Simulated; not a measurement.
**C2H8BN: inputs that go wrong**

Aim: try 4 inputs for C2H8BN as typed, read how each ends, and find what has to change.

Program: an electronic-structure code, Gaussian basis. Level of theory: the settings change from run to run. These are calculated values, not measurements.

## (1) The geometry

The geometry comes from an earlier relaxation with PBE0-D4/def2-TZVP; it is a stationary point, not always the lowest conformer.

SMILES `CBCN`, 12 atoms, charge 0, spin multiplicity 1.

Atoms are counted from 1 here; the program's logs count them from 0.

Bond lengths: C1–B2 1.557 Å, C1–H5 1.092 Å, C1–H6 1.100 Å, C1–H7 1.094 Å, B2–C3 1.555 Å, B2–H8 1.205 Å, C3–N4 1.451 Å, C3–H9 1.114 Å, C3–H10 1.099 Å, N4–H11 1.011 Å, N4–H12 1.011 Å. Angles: B2–C1–H5 115.2°, B2–C1–H6 107.2°, B2–C1–H7 112.2°, H5–C1–H6 107.6°, H5–C1–H7 109.3°, H6–C1–H7 104.8°, C1–B2–C3 121.9°, C1–B2–H8 118.9°, C3–B2–H8 119.2°, B2–C3–N4 116.5°, B2–C3–H9 102.1°, B2–C3–H10 109.3°, N4–C3–H9 114.4°, N4–C3–H10 109.9°, H9–C3–H10 103.5°, C3–N4–H11 112.2°, C3–N4–H12 110.9°, H11–N4–H12 107.8°.

## (2) Try 1

Contents of in.yaml:

```yaml
crystal:
  periodic: [false, false, false]
  atoms:
    - {symbol: C, position_ang: [-1.132781, 1.453492, -0.321350]}
    - {symbol: B, position_ang: [-0.651712, 0.030338, 0.088705]}
    - {symbol: C, position_ang: [0.847147, -0.379471, 0.026255]}
    - {symbol: N, position_ang: [1.211386, -1.610585, 0.702887]}
    - {symbol: H, position_ang: [-0.364425, 2.095575, -0.758279]}
    - {symbol: H, position_ang: [-1.500162, 1.947422, 0.589784]}
    - {symbol: H, position_ang: [-1.999187, 1.420081, -0.989233]}
    - {symbol: H, position_ang: [-1.469699, -0.783863, 0.434850]}
    - {symbol: H, position_ang: [1.044086, -0.380961, -1.070397]}
    - {symbol: H, position_ang: [1.466257, 0.448726, 0.397525]}
    - {symbol: H, position_ang: [2.106180, -1.965799, 0.393862]}
    - {symbol: H, position_ang: [0.520011, -2.329955, 0.539391]}
basis:
  gaussian: {orbitals: aug-pcseg-2, fitting: {mean_field: cc-pVTZ-jkfit}}
total_charge: -1
magnetization: {spin_polarized: true, initial_magnetization: 1}
hamiltonian: {xc: {name: RPBE}}
accuracy: high
output: {forces: true}
```

The run is started by

```bash
> dft run in.yaml --threads 2 --pin off --events-out ev --progress --plain --max-ram 4352MiB
```

Standard output:

```text
Functional definition: RPBE
  name "RPBE"
  cite "Hammer, Hansen & Nørskov, Phys. Rev. B 59, 7413 (1999) doi:10.1103/PhysRevB.59.7413"
  cite "Perdew, Burke & Ernzerhof, Phys. Rev. Lett. 77, 3865 (1996) doi:10.1103/PhysRevLett.77.3865"
  parameter kappa = 0.804
  parameter beta = 0.06672455060314922
  exchange = rpbe_x(kappa = kappa, mu = beta*pi^2/3)
  correlation = pbe_c(beta = beta)
556 factors; integrals over basis functions are off by at most 7.9e-1 eV
mean field evaluation 1: about -4358.3063 eV, gradient 5.0e1 eV
mean field evaluation 2: about -4155.6727 eV, gradient 1.4e2 eV
mean field evaluation 4: about -4370.6306 eV, gradient 1.8e1 eV
mean field evaluation 8: about -4372.8962 eV, gradient 7.7e-1 eV
mean field evaluation 16: about -4372.9992 eV, gradient 5.8e-2 eV
mean field evaluation 32: about -4372.9993 eV, gradient 3.1e-7 eV
mean field evaluation 64: about -4372.5400 eV, gradient 9.2e-1 eV
mean field evaluation 96: about -4372.9650 eV, gradient 4.6e-2 eV
mean field evaluation 128: about -4372.0312 eV, gradient 1.7e0 eV
Error: SIGTERM received: run cancelled behind 144 evaluations of the mean field
```

It took 8.4 min on 2 threads of Arm Neoverse V1, shared host.

What is wrong: The job was cancelled at its limit on wall time, after 144 evaluations of the mean field. The size of the job: 12 atoms, 368 basis functions. Remedy: restart with a longer limit. The input also asks for charge -1 and multiplicity 2, not those of the species named; set them back first.

## (3) Try 2

Contents of in.yaml:

```yaml
crystal:
  periodic: [false, false, false]
  atoms:
    - {symbol: C, position_ang: [-1.210257, 1.389009, -0.304861]}
    - {symbol: B, position_ang: [-0.531859, 0.060361, -0.059027]}
    - {symbol: C, position_ang: [0.725773, -0.265444, -0.103012]}
    - {symbol: N, position_ang: [1.335740, -1.853672, 0.639824]}
    - {symbol: H, position_ang: [-0.511259, 2.087670, -0.809343]}
    - {symbol: H, position_ang: [-1.621731, 2.028161, 0.578597]}
    - {symbol: H, position_ang: [-2.125984, 1.381447, -1.006892]}
    - {symbol: H, position_ang: [-1.444944, -0.760763, 0.402975]}
    - {symbol: H, position_ang: [1.056412, -0.217218, -1.096775]}
    - {symbol: H, position_ang: [1.390331, 0.285213, 0.285341]}
    - {symbol: H, position_ang: [2.258486, -2.081708, 0.277286]}
    - {symbol: H, position_ang: [0.702568, -2.557045, 0.575345]}
basis:
  gaussian: {orbitals: aug-cc-pVDZ}
hamiltonian: {xc: {name: revPBE0}}
scf: {lower_state_search: light}
relax: {f_tol: 0.0001, max_steps: 3}
output: {forces: true}
```

Same command.

Standard output:

```text
Functional definition: revPBE0
  name "revPBE0"
  cite "Zhang & Yang, Phys. Rev. Lett. 80, 890 (1998) doi:10.1103/PhysRevLett.80.890"
  cite "Adamo & Barone, J. Chem. Phys. 110, 6158 (1999) doi:10.1063/1.478522"
  cite "Perdew, Burke & Ernzerhof, Phys. Rev. Lett. 77, 3865 (1996) doi:10.1103/PhysRevLett.77.3865"
  parameter a = 0.25
  parameter kappa = 1.245
  parameter beta = 0.06672455060314922
  exchange = (1 - a)*pbe_x(kappa = kappa, mu = beta*pi^2/3) + a*exact_x
  correlation = pbe_c(beta = beta)
1419 factors; their error is unknown
mean field evaluation 1: about -4353.3660 eV, gradient 7.1e1 eV
mean field evaluation 2: about -4347.8952 eV, gradient 8.2e1 eV
mean field evaluation 4: about -4365.3823 eV, gradient 6.9e0 eV
mean field evaluation 8: about -4365.4952 eV, gradient 7.0e-2 eV
mean field evaluation 16: about -4365.4852 eV, gradient 2.5e-5 eV
mean field -4365.48522535 eV, -160.4286229993 hartree, gradient 2.5e-5 eV, S^2 0.000000; 0 other end points of the search recorded, 0 dependent functions left out
the calculation of the forces begins
reference -4365.48530782 eV, -160.4286260303 hartree; 16, 16 occupied and 148, 148 virtual orbitals, 1419 factors
relax step   1: F+E_penalty+E_count = -4365.48522535 eV  Δ(F+E_penalty+E_count) = +0.000e0 eV  max|allowed force component| = 1.316e1 eV/Å  Δτ_max = 0.0000 Å  (29 SCF iters, accepted)
these checks for a lower state are left out or cut short: starts, cluster_reference, orbital_swaps, neighbouring_geometries, increment
1419 factors; their error is unknown
mean field -4368.62660860 eV, -160.5440667044 hartree, gradient 1.1e-5 eV, S^2 0.000000; 0 other end points of the search recorded, 0 dependent functions left out
the calculation of the forces begins
reference -4368.62668402 eV, -160.5440694763 hartree; 16, 16 occupied and 148, 148 virtual orbitals, 1419 factors
relax step   2: F+E_penalty+E_count = -4368.62660860 eV  Δ(F+E_penalty+E_count) = -3.141e0 eV  max|allowed force component| = 4.298e0 eV/Å  Δτ_max = 0.1950 Å  (36 SCF iters, accepted)
these checks for a lower state are left out or cut short: starts, cluster_reference, orbital_swaps, neighbouring_geometries, increment
1419 factors; their error is unknown
mean field evaluation 32: about -4369.0820 eV, gradient 1.2e-5 eV
mean field -4369.08201801 eV, -160.5608026918 hartree, gradient 1.2e-5 eV, S^2 0.000000; 0 other end points of the search recorded, 0 dependent functions left out
the calculation of the forces begins
reference -4369.08209308 eV, -160.5608054506 hartree; 16, 16 occupied and 148, 148 virtual orbitals, 1419 factors
relax step   3: F+E_penalty+E_count = -4369.08201801 eV  Δ(F+E_penalty+E_count) = -4.554e-1 eV  max|allowed force component| = 2.995e0 eV/Å  Δτ_max = 0.2000 Å  (35 SCF iters, accepted)
Error: geometry relaxation did not converge after 3 steps: max|allowed force component| = 2.99e0 eV/Å (threshold 1.0e-4). Raise `relax.max_steps` over both its present limit and 3, loosen `relax.f_tol`, or start from a geometry closer to equilibrium. Where this run's directory can be resumed (`checkpoint.write`), a resume goes on for up to `relax.max_steps` more
```

Run time: 14 s. Hardware: 2 threads of Arm Neoverse V1, shared host; peak memory 0.48 GiB.

**Diagnosis.** The run did not converge. The relaxation is allowed too few steps for its threshold. The start was also shaken off the relaxed geometry, so there is far to go. Its coordinates are also moved off the relaxed structure. Fix: raise relax.max_steps.

## (4) Try 3

Contents of in.yaml:

```yaml
crystal:
  periodic: [false, false, false]
  atoms:
    - {symbol: C, position_ang: [-1.099731, 1.421057, -0.334173]}
    - {symbol: B, position_ang: [-0.620599, 0.028162, 0.117228]}
    - {symbol: C, position_ang: [0.892364, -0.373223, 0.040644]}
    - {symbol: N, position_ang: [1.225338, -1.629044, 0.688188]}
    - {symbol: H, position_ang: [-0.429693, 2.081670, -0.666136]}
    - {symbol: H, position_ang: [-1.503725, 1.937200, 0.561575]}
    - {symbol: H, position_ang: [-2.005466, 1.442497, -0.955257]}
    - {symbol: H, position_ang: [-1.507457, -0.814071, 0.413123]}
    - {symbol: H, position_ang: [1.043638, -0.345411, -1.141967]}
    - {symbol: H, position_ang: [1.419665, 0.455144, 0.435380]}
    - {symbol: H, position_ang: [2.121582, -1.968969, 0.432424]}
    - {symbol: H, position_ang: [0.546324, -2.308123, 0.543949]}
basis:
  gaussian: {orbitals: def2-TZVP}
total_charge: 4
magnetization: {spin_polarized: true, initial_magnetization: 0}
hamiltonian: {xc: {name: PBE0}, dispersion: d4}
output: {forces: true}
```

Launched as before.

Standard output (excerpt; [...] marks lines left out):

```text
Functional definition: PBE0
  name "PBE0"
  cite "Adamo & Barone, J. Chem. Phys. 110, 6158 (1999) doi:10.1063/1.478522"
  cite "Perdew, Burke & Ernzerhof, Phys. Rev. Lett. 77, 3865 (1996) doi:10.1103/PhysRevLett.77.3865"
  parent pbe
[...]
1036 factors; their error is unknown
[...]
mean field -4287.02317968 eV, -157.5451960045 hartree, gradient 2.0e-5 eV, S^2 1.353093; 12 other end points of the search recorded, 0 dependent functions left out
[...]
reference -4287.02320487 eV, -157.5451969305 hartree; 14, 14 occupied and 158, 158 virtual orbitals, 1036 factors
Total energy: -4287.09945644 eV, -157.5479991239 hartree
Atom 0 at    -1.099731     1.421057    -0.334173 Å, force    -0.762576    -6.000981    -1.853660 eV/Å
Atom 1 at    -0.620599     0.028162     0.117228 Å, force     0.525305     3.219671    -1.340249 eV/Å
Atom 2 at     0.892364    -0.373223     0.040644 Å, force     0.237150    -4.839400     3.882961 eV/Å
Atom 3 at     1.225338    -1.629044     0.688188 Å, force    -0.461138     4.952530    -4.997247 eV/Å
Atom 4 at    -0.429693     2.081670    -0.666136 Å, force     4.128375     4.199595    -1.449247 eV/Å
Atom 5 at    -1.503725     1.937200     0.561575 Å, force    -2.957575     2.993995     3.295733 eV/Å
Atom 6 at    -2.005466     1.442497    -0.955257 Å, force    -2.669507     0.929204    -0.369058 eV/Å
Atom 7 at    -1.507457    -0.814071     0.413123 Å, force    -2.182949    -2.127378     0.940071 eV/Å
Atom 8 at     1.043638    -0.345411    -1.141967 Å, force     0.282233    -0.550053    -1.151213 eV/Å
Atom 9 at     1.419665     0.455144     0.435380 Å, force     2.256796     1.990325     0.667256 eV/Å
Atom 10 at     2.121582    -1.968969     0.432424 Å, force     4.345273    -1.237241     1.300776 eV/Å
Atom 11 at     0.546324    -2.308123     0.543949 Å, force    -2.741387    -3.530267     1.073876 eV/Å
Dipole moment:    -0.521050     0.040344    -0.138787 e Å
```

It took 38 s on 2 threads of Arm Neoverse V1, shared host; peak memory 0.59 GiB.

**Diagnosis.** It ended without an error, which proves nothing about the input. The charge is far from anything that the molecule holds. Its coordinates are also moved off the relaxed structure. It asks for charge +4; the species has 0. Its energy belongs to another ion. To mend it, type the charge that the molecule really has.

## (5) Try 4

Contents of in.yaml:

```yaml
crystal:
  periodic: [false, false, false]
  atoms:
    - {symbol: C, position_ang: [-1.132781, 1.453492, -0.321350]}
    - {symbol: B, position_ang: [-0.651712, 0.030338, 0.088705]}
    - {symbol: C, position_ang: [0.847147, -0.379471, 0.026255]}
    - {symbol: N, position_ang: [1.211386, -1.610585, 0.702887]}
    - {symbol: H, position_ang: [-0.364425, 2.095575, -0.758279]}
    - {symbol: H, position_ang: [-1.500162, 1.947422, 0.589784]}
    - {symbol: H, position_ang: [-1.999187, 1.420081, -0.989233]}
    - {symbol: H, position_ang: [-1.469699, -0.783863, 0.434850]}
    - {symbol: H, position_ang: [1.044086, -0.380961, -1.070397]}
    - {symbol: H, position_ang: [1.466257, 0.448726, 0.397525]}
    - {symbol: H, position_ang: [2.106180, -1.965799, 0.393862]}
    - {symbol: H, position_ang: [0.520011, -2.329955, 0.539391]}
basis:
  gaussian: {orbitals: cc-pVTZ-rifit}
magnetization: {spin_polarized: true, initial_magnetization: 2}
hamiltonian: {xc: {name: B2PLYP}}
accuracy: high
output: {forces: true}
```

Same command.

Standard output:

```text
Functional definition: B2PLYP
  name "B2PLYP"
  cite "Grimme, J. Chem. Phys. 124, 034108 (2006) doi:10.1063/1.2148954"
  cite "Becke, Phys. Rev. A 38, 3098 (1988) doi:10.1103/PhysRevA.38.3098"
  cite "Lee, Yang & Parr, Phys. Rev. B 37, 785 (1988) doi:10.1103/PhysRevB.37.785"
  parameter a = 0.53
  parameter c = 0.27
  exchange = (1 - a)*b88_x + a*exact_x
  correlation = (1 - c)*lyp_c + c*(mp2_os + mp2_ss)
Error: with its integrals the run needs 16.55 GiB of memory, and 4.25 GiB are given
refused for memory
```

Run time: 0.7 s. Hardware: 2 threads of Arm Neoverse V1, shared host; peak memory 0.48 GiB.

What is wrong: Refused before any calculation. The set cc-pVTZ-rifit is made for fitting, not for orbitals. It also asks for charge 0 and multiplicity 3, another species or state than the molecule above. The message speaks of memory, but more memory would only let a meaningless calculation run. To mend it, name an orbital basis such as cc-pVTZ, and keep the fitting set for the fitting key, and set charge and spin to those of the species named.

## (6) Summary

| try | level | ended | cause | time |
| --- | --- | --- | --- | --- |
| 1 | RPBE/aug-pcseg-2 | timeout | the time limit | 8.4 min |
| 2 | revPBE0/aug-cc-pVDZ | not converged | the relaxation is allowed too few steps for its threshold | 14 s |
| 3 | PBE0/def2-TZVP | converged | the charge is far from anything that the molecule holds | 38 s |
| 4 | B2PLYP/cc-pVTZ-rifit | refused | the set cc-pVTZ-rifit is made for fitting, not for orbitals | 0.7 s |

**Reading.** 1 timeout, 1 not converged, 1 converged, 1 refused. A refusal costs next to no computing time. The dangerous case is the input that converges on a wrong geometry, charge, spin, basis or grid: often only a look at the input shows it.
